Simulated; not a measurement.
# AlP: the cost of one run

Program: an electronic-structure code. Level of theory: DFT PBE, scalar-relativistic, plane waves, PAW. These are calculated values, not measurements.

### Step 1. The system as given

It takes space group P6_3mc (No. 186, hexagonal). The conventional cell has a = 3.863 Å, b = 3.863 Å, c = 6.341 Å, α = 90.00°, β = 90.00°, γ = 120.00°. Around Al (site symmetry 3m) lie 4 P at 2.37 to 2.38 Å. P (site symmetry 3m) is surrounded by 4 Al at 2.37 to 2.38 Å.

As a file:

```cif
data_structure
_symmetry_space_group_name_H-M 'P6_3mc'
_symmetry_Int_Tables_number 186
_cell_length_a 3.8635
_cell_length_b 3.8635
_cell_length_c 6.3414
_cell_angle_alpha 90.000
_cell_angle_beta 90.000
_cell_angle_gamma 120.000
_cell_volume 81.97
loop_
_atom_site_label
_atom_site_type_symbol
_atom_site_symmetry_multiplicity
_atom_site_Wyckoff_symbol
_atom_site_fract_x
_atom_site_fract_y
_atom_site_fract_z
_atom_site_occupancy
Al1 Al 2 b 0.33333 0.66667 0.00007 1
P1 P 2 b 0.33333 0.66667 0.37493 1
```

Source of the structure: the Materials Project (structure only).

### Step 2. A first look at the start

Contents of input.yaml:

```yaml
crystal:
  lattice:
    - [3.8634827889, 0.0, 0.0]
    - [-1.9317413945, 3.3458742423, 0.0]
    - [0.0, 0.0, 6.34144315]
  atoms:
    - { symbol: Al, position: [0.33333333, 0.66666667, 6.9e-05] }
    - { symbol: Al, position: [0.66666667, 0.33333333, 0.500069] }
    - { symbol: P, position: [0.33333333, 0.66666667, 0.374931] }
    - { symbol: P, position: [0.66666667, 0.33333333, 0.874931] }
basis:
  ecutwfc: 420
kpoints:
  mp_grid: { grid: [6, 6, 4] }
hamiltonian:
  xc: pbe
scf:
  occupations: { method: gaussian, width: 0.1 }
output:
  forces: true
  stress: true
  eigenvalues: true
```

Run with:

```
> dft run input.yaml --threads 1 --pin off --max-ram 2560MiB --backend cpu --events-out ev --progress --plain --runs-dir out
```

What time and memory should one allow on 1 thread of Intel Xeon at 2.50GHz (Skylake/Cascade Lake), shared host?

About 3.2 s, with a peak of 0.34 GiB.
